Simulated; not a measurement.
# Si: a frozen normal mode, part 2 of 2

The task, for Si: trace the energy along mode 7.

DFT r2SCAN, scalar-relativistic, plane waves, PAW. Earlier steps stand in the parts before.

**10. At x = 0.075 Å**

input.yaml reads:

```yaml
crystal:
  lattice:
    - [0.0, -2.7221053414, -2.7221053414]
    - [-2.7221053414, 0.0, -2.7221053414]
    - [2.7221053414, 2.7221053414, -5.4442106828]
  atoms:
    - { symbol: Si, position: [0.746023139, 0.746023139, 0.761930454] }
    - { symbol: Si, position: [0.253976861, 0.253976861, 0.238069546] }
    - { symbol: Si, position: [0.371023139, 0.371023139, 0.886930454] }
    - { symbol: Si, position: [0.878976861, 0.878976861, 0.363069546] }
basis:
  ecutwfc: 500
kpoints:
  mp_grid: { grid: [12, 12, 8] }
hamiltonian:
  xc: r2scan
scf:
  occupations: { method: gaussian, width: 0.05 }
output:
  forces: true
  stress: true
  eigenvalues: true
  write_density: true
  write_potential: true
  elf: true
  volumetric_format: npy
```

The run is started by

```console
> dft run input.yaml --threads 2 --pin off --max-ram 5120MiB --backend cpu --events-out ev --progress --plain --runs-dir out
```

The program printed:

```text
Warning: crystal.symmetry: narrowed to the stabiliser of the k-point mesh — unitary ops 12 → 4; excluded 8 operations that carry a point of the 12×12×8 mesh (shift [0, 0, 0]) off the mesh (the run samples exactly the mesh kpoints.mp_grid names, as under crystal.symmetry.detect: false, and its converged state has the mesh's symmetry, not the crystal's; ε∞, the Born charges and the force constants of a linear response (`dielectric:` by the response, `phonons.method: dfpt`) are averaged over those of the crystal's operations that the state keeps within a tolerance, where `mesh_tensors`, `unaveraged_element` or `gamma_mean_max_change_ev_ang2` stands beside them; a row that `dielectric.field_direction` solves alone is averaged likewise, with nothing beside; a Γ-centred mesh of equal divisions is mapped onto itself by every operation and keeps the whole group, as does a half-shifted one under kpoints.further_shifts: images)
Warning: RAYON_NUM_THREADS=2 ignored (pool sized by the plan → 2); use --threads N
Engine: dft, aarch64-unknown-linux-gnu
Pseudopotentials: kind: paw
Pseudopotential: Si, paw, valence charge 4, recommended cutoff 500 eV (meta_gga), Si.paw
Functional definition: r2SCAN
  parameter k0 = 0.174
  parameter k1 = 0.065
  parameter a1 = 4.9479
  exchange = r2scan_x(k0 = k0, k1 = k1, a1 = a1)
  correlation = r2scan_c
Crystal: 4 atoms, lattice volume = 80.682 Å³
Basis set: ecut = 500 eV, 1973 PW (Γ), exchange–correlation on 120×120×200 points (64 copies of the dense FFT grid, shifted against one another)
Bands: 12, of which v1, the nominal top of the filled ones, is band 8 counted from 1 (7 counted from 0)
Symmetry: 4 space group operations
k-points: 320 of 1152
Non-local potential: Si, projectors of the file, l = 0: 2, l = 1: 2, l = 2: 2
PAW form: soft (Blöchl's): semilocal exchange-correlation on the pseudo side does not see the compensation charge
PAW frozen core: Si, regenerated for the run's functional (the file was generated under x = pbe(κ = 0.804, μ = 0.2195149727645171), c = pbe(β = 0.06672455060314922))
PAW one-centre angular grid: Si, 302 points (default); XC on 160 Gauss nodes
Initial density: superposition of atomic densities (neutral atoms: chi_scale 0, normalization atom), corrected by the library's trained network
Initial wavefunctions: pseudopotential atomic-orbital guess
Functional: x = r2scan, c = r2scan; τ floored in thin density (d = 2e-4 eV/Å³)
SCF iter   1: F=—  HF=-2556.033248 eV  |F-HF|=—  |Δ(HF+E_count)|=         —  Δρ=3.26e-3  dr2=7.90e-3  dr2_τ=2.54e-2  ethr=1.77e-3  ⟨swp⟩=6.5  Hψ=29006  notcnv=0
preconditioner: auto → none  [insulator: Δε(μ)=0.700 eV  Ē_g=8.411 eV  σ=0.050 eV  W_gap=1.00  n_scr=16 (ndim 8)  ℏωp=16.5 eV  f_vac=0.000  D(μ)=0.00/eV (n_scr^D=0)  ε∞_Penn≈4.9]
SCF iter   2: F=—  HF=-2556.063241 eV  |F-HF|=—  |Δ(HF+E_count)|=   3.00e-2  Δρ=1.97e-3  dr2=3.28e-3  dr2_τ=2.16e-5  ethr=4.94e-5  ⟨swp⟩=2.0  Hψ=10235  notcnv=0
SCF iter   3: F=—  HF=-2556.063223 eV  |F-HF|=—  |Δ(HF+E_count)|=   1.83e-5  Δρ=9.62e-4  dr2=1.90e-3  dr2_τ=7.23e-6  ethr=2.05e-5  ⟨swp⟩=2.0  Hψ=5355  notcnv=0
SCF iter   4: F=—  HF=-2556.062866 eV  |F-HF|=—  |Δ(HF+E_count)|=   3.57e-4  Δρ=1.07e-4  dr2=1.45e-5  dr2_τ=2.96e-7  ethr=1.19e-5  ⟨swp⟩=2.0  Hψ=5181  notcnv=0
SCF iter   5: F=—  HF=-2556.062861 eV  |F-HF|=—  |Δ(HF+E_count)|=   5.26e-6  Δρ=4.68e-5  dr2=1.15e-6  dr2_τ=1.82e-8  ethr=9.06e-8  ⟨swp⟩=2.0  Hψ=6194  notcnv=0
SCF iter   6: F=-2556.062861 eV  HF=-2556.062861 eV  |F-HF|=1.71e-8  |Δ(HF+E_count)|=   4.30e-7  Δρ=7.73e-6  dr2=2.94e-8  dr2_τ=4.80e-10  ethr=6.25e-10  ⟨swp⟩=7.5  Hψ=30354  notcnv=0
SCF 1 converged in 6 iterations: F = -2556.062861 eV  dr2 = 2.94e-8
SCF converged after 6 iterations
Free energy (F): -2556.062861 eV
Harris-Foulkes:  -2556.062861 eV  (|F-HF|=1.71e-8)
Internal energy: -2556.062861 eV  (E = F + TS)
E sigma→0 (E₀):  -2556.062861 eV
Fermi energy:    6.431349 eV
--- Per-component energies (eV) ---
  E_band       = 12.552313
  E_kinetic    = 162.003726
  E_local      = -111.251638  (includes V_loc(G=0)·N_el)
  E_nonlocal   = 100.330496
  E_hartree    = 31.419628
  E_xc         = -206.168946
  E_vxc        = -199.171362  (∫ρ·V_xc dr)
  E_paw        = -2078.065501  (= ΣΔE_a)
  E_vpaw       = -9.996911  (= ΣTr[D̂ρ^β])
  E_aug_tail   = 0.000017  (compensation charges beyond the density's cutoff)
  E_vtau       = 7.799312  (kinetic-family band-sum trace: ∫τ·v_τ [+ j·A + Jᵃ·Aᵃ] dr)
  E_ewald      = -454.024911
  E_core_change = -0.305732  (= ΣΔE_core)
  E_smearing   = -0.000000  (= −TS)
  E_closure    = 0.000000  (closes the sum)
  Σ components = -2556.062861   (vs F -2556.062861, Δ=0.00e0)
--- Forces (eV/Å), atoms counted from 1 ---
  atom   1  Si    -0.58938737    -0.58938737     0.58939128
  atom   2  Si     1.01703790     1.01703790    -1.01703488
  atom   3  Si    -1.01703790    -1.01703790     1.01703488
  atom   4  Si     0.58938737     0.58938737    -0.58939128
  max |Σ_I F_I| component: 3.33e-16 eV/Å
--- Stress (GPa, compression-positive) ---
        1.017758       0.967244      -0.967242
        0.967244       1.017758      -0.967242
       -0.967242      -0.967242       1.017769
  P = ⅓ Tr σ = 1.0178 GPa (10.178 kbar)
--- Band table (eV; the first three rows and the last of 320) ---
  k-point 0: bands = ["-6.4734", "-3.9707", "-1.1598", "4.7509", "4.7509", "6.0296", "6.0658", "6.0658", "7.9475", "8.8016", "8.8057", "8.8057"]
  k-point 1: bands = ["-6.4236", "-4.1731", "-0.8554", "4.7783", "4.7783", "5.5221", "5.9808", "5.9808", "7.9338", "8.9178", "8.9335", "8.9335"]
  k-point 2: bands = ["-6.2785", "-4.6070", "-0.1161", "4.4563", "4.8581", "4.8581", "5.7775", "5.7775", "7.9869", "8.8649", "9.2432", "9.2432"]
  k-point 319: bands = ["-3.8957", "-3.3297", "-0.5889", "-0.5533", "2.3158", "2.5361", "3.5061", "3.9671", "7.6239", "8.0036", "10.8320", "10.8893"]
```

It took 20 s on 2 threads of Arm Neoverse V2, shared host; peak memory 0.79 GiB.

The maps below are laid out on this run's own conventional cell (a, b, c = 3.850, 3.850, 18.859 Å).

Density in a lattice plane of the grid's cell (edges 3.85 and 18.86 Å, at 0.000 of the third edge), which holds Si.

Ten even steps from ' ' (0.02 e/Å³) to '@' (0.67 e/Å³):
```
......::....
::**==--==**
====..  ..==
##==      ==
  ++--::--++
--==--::--==
    ......  
    ::++::  
    ==##==  
    ......  
  ..........
--**==--==**
--++::..::++
@@++..  ..++
  ++==::==++
----::::::--
      ..    
    ::==::  
  ..==%%==..
    ..::..  
```
Columns run along the first of these edges and rows up along the second, over one cell in 6 and 20 even steps from the bottom left corner. Atoms in the plane (fractional): Si at (1.00, 0.75), Si at (1.00, 0.25), Si at (1.00, 0.37), Si at (1.00, 0.88).

ELF in the same plane.

Ten even steps from '0' (0.01) to '9' (0.95):
```
234343
278587
664146
982028
557475
477477
002420
016861
028982
002420
223432
288588
455255
982028
558585
466466
002420
015851
028982
003530
```
Columns run along the first of these edges and rows up along the second, over one cell in 6 and 20 even steps from the bottom left corner. Atoms in the plane (fractional): Si at (1.00, 0.75), Si at (1.00, 0.25), Si at (1.00, 0.37), Si at (1.00, 0.88).

Both are smooth fields of the valence electrons: close to the nuclei they are not physical.

The highest ELF values outside the cores: 0.96 on the Si–Si line, 1.1 Å from Si.

**11. Point x = 0.025 Å**

input.yaml reads:

```yaml
crystal:
  lattice:
    - [0.0, -2.7221053414, -2.7221053414]
    - [-2.7221053414, 0.0, -2.7221053414]
    - [2.7221053414, 2.7221053414, -5.4442106828]
  atoms:
    - { symbol: Si, position: [0.7486743797, 0.7486743797, 0.753976818] }
    - { symbol: Si, position: [0.2513256203, 0.2513256203, 0.246023182] }
    - { symbol: Si, position: [0.3736743797, 0.3736743797, 0.878976818] }
    - { symbol: Si, position: [0.8763256203, 0.8763256203, 0.371023182] }
basis:
  ecutwfc: 500
kpoints:
  mp_grid: { grid: [12, 12, 8] }
hamiltonian:
  xc: r2scan
scf:
  occupations: { method: gaussian, width: 0.05 }
output:
  forces: true
  stress: true
  eigenvalues: true
```

The run is started by

```console
> dft run input.yaml --threads 2 --pin off --max-ram 5120MiB --backend cpu --events-out ev --progress --plain --runs-dir out
```

The program printed (excerpt; [...] marks lines left out):

```text
Warning: crystal.symmetry: narrowed to the stabiliser of the k-point mesh — unitary ops 12 → 4; excluded 8 operations that carry a point of the 12×12×8 mesh (shift [0, 0, 0]) off the mesh (the run samples exactly the mesh kpoints.mp_grid names, as under crystal.symmetry.detect: false, and [...]
Warning: RAYON_NUM_THREADS=2 ignored (pool sized by the plan → 2); use --threads N
[...]
Pseudopotentials: kind: paw
Pseudopotential: Si, paw, valence charge 4, recommended cutoff 500 eV (meta_gga), Si.paw
Functional definition: r2SCAN
[...]
Crystal: 4 atoms, lattice volume = 80.682 Å³
Basis set: ecut = 500 eV, 1973 PW (Γ), exchange–correlation on 120×120×200 points (64 copies of the dense FFT grid, shifted against one another)
Bands: 12, of which v1, the nominal top of the filled ones, is band 8 counted from 1 (7 counted from 0)
Symmetry: 4 space group operations
k-points: 320 of 1152
[...]
SCF iter   1: F=—  HF=-2556.214649 eV  |F-HF|=—  |Δ(HF+E_count)|=         —  Δρ=3.15e-3  dr2=6.38e-3  dr2_τ=2.44e-2  ethr=1.77e-3  ⟨swp⟩=6.4  Hψ=28574  notcnv=0
[...]
SCF iter   6: F=-2556.244514 eV  HF=-2556.244514 eV  |F-HF|=1.41e-8  |Δ(HF+E_count)|=   6.72e-7  Δρ=4.88e-6  dr2=1.01e-8  dr2_τ=3.22e-10  ethr=6.25e-10  ⟨swp⟩=4.3  Hψ=22682  notcnv=0
[...]
SCF converged after 6 iterations
Free energy (F): -2556.244514 eV
[...]
E sigma→0 (E₀):  -2556.244514 eV
Fermi energy:    6.467967 eV
[...]
--- Forces (eV/Å), atoms counted from 1 ---
  atom   1  Si    -0.23332296    -0.23332296     0.23332718
  atom   2  Si     0.28002564     0.28002564    -0.28002053
  atom   3  Si    -0.28002564    -0.28002564     0.28002053
  atom   4  Si     0.23332296     0.23332296    -0.23332718
[...]
--- Stress (GPa, compression-positive) ---
        0.112467       0.105827      -0.105822
        0.105827       0.112467      -0.105822
       -0.105822      -0.105822       0.112472
  P = ⅓ Tr σ = 0.1125 GPa (1.125 kbar)
--- Band table (eV; the first three rows and the last of 320) ---
  k-point 0: bands = ["-6.4145", "-3.9729", "-1.1631", "4.8011", "4.8011", "6.0707", "6.0749", "6.0749", "7.9229", "8.8139", "8.8143", "8.8143"]
[...]
```

Run time: 16 s. Hardware: 2 threads of Arm Neoverse V2, shared host; peak memory 0.79 GiB.

**12. The scan collected**

Collected from the runs (energy zero: the undisturbed cell):

```csv
x (Å),ΔE (meV/cell),force along the mode (eV/Å),pressure (GPa),gap on the mesh (eV)
-0.200,1671.3,19.418,7.8,0.36
-0.100,369.1,7.693,1.8,0.68
0.000,0.0,0.000,0.0,0.79
0.025,22.2,-1.778,0.1,0.79
0.050,89.4,-3.614,0.4,0.77
0.075,203.8,-5.565,1.0,0.73
0.125,590.5,-10.066,2.9,0.63
0.150,875.1,-12.755,4.2,0.55
0.175,1231.6,-15.843,5.9,0.45
```

Not run, since symmetry makes them alike: 0.200 repeats -0.200, -0.150 repeats 0.150, 0.100 repeats -0.100, -0.050 repeats 0.050. Energy, pressure and gap are the same there.

**13. Results**

This closing draws on all 2 parts.

| quantity | value |
| --- | --- |
| harmonic wavenumber of the mode | 414 cm⁻¹ |
| the same from the force at an amplitude of 0.025 Å | 415 cm⁻¹ |

**Reading.** The force at the smallest amplitude gives 415 cm⁻¹ against 414 cm⁻¹ from the phonon run, so the curve is close to a parabola there. The undisturbed cell stays the lowest of the sampled points. The gap on the mesh stays between 0.36 and 0.79 eV.
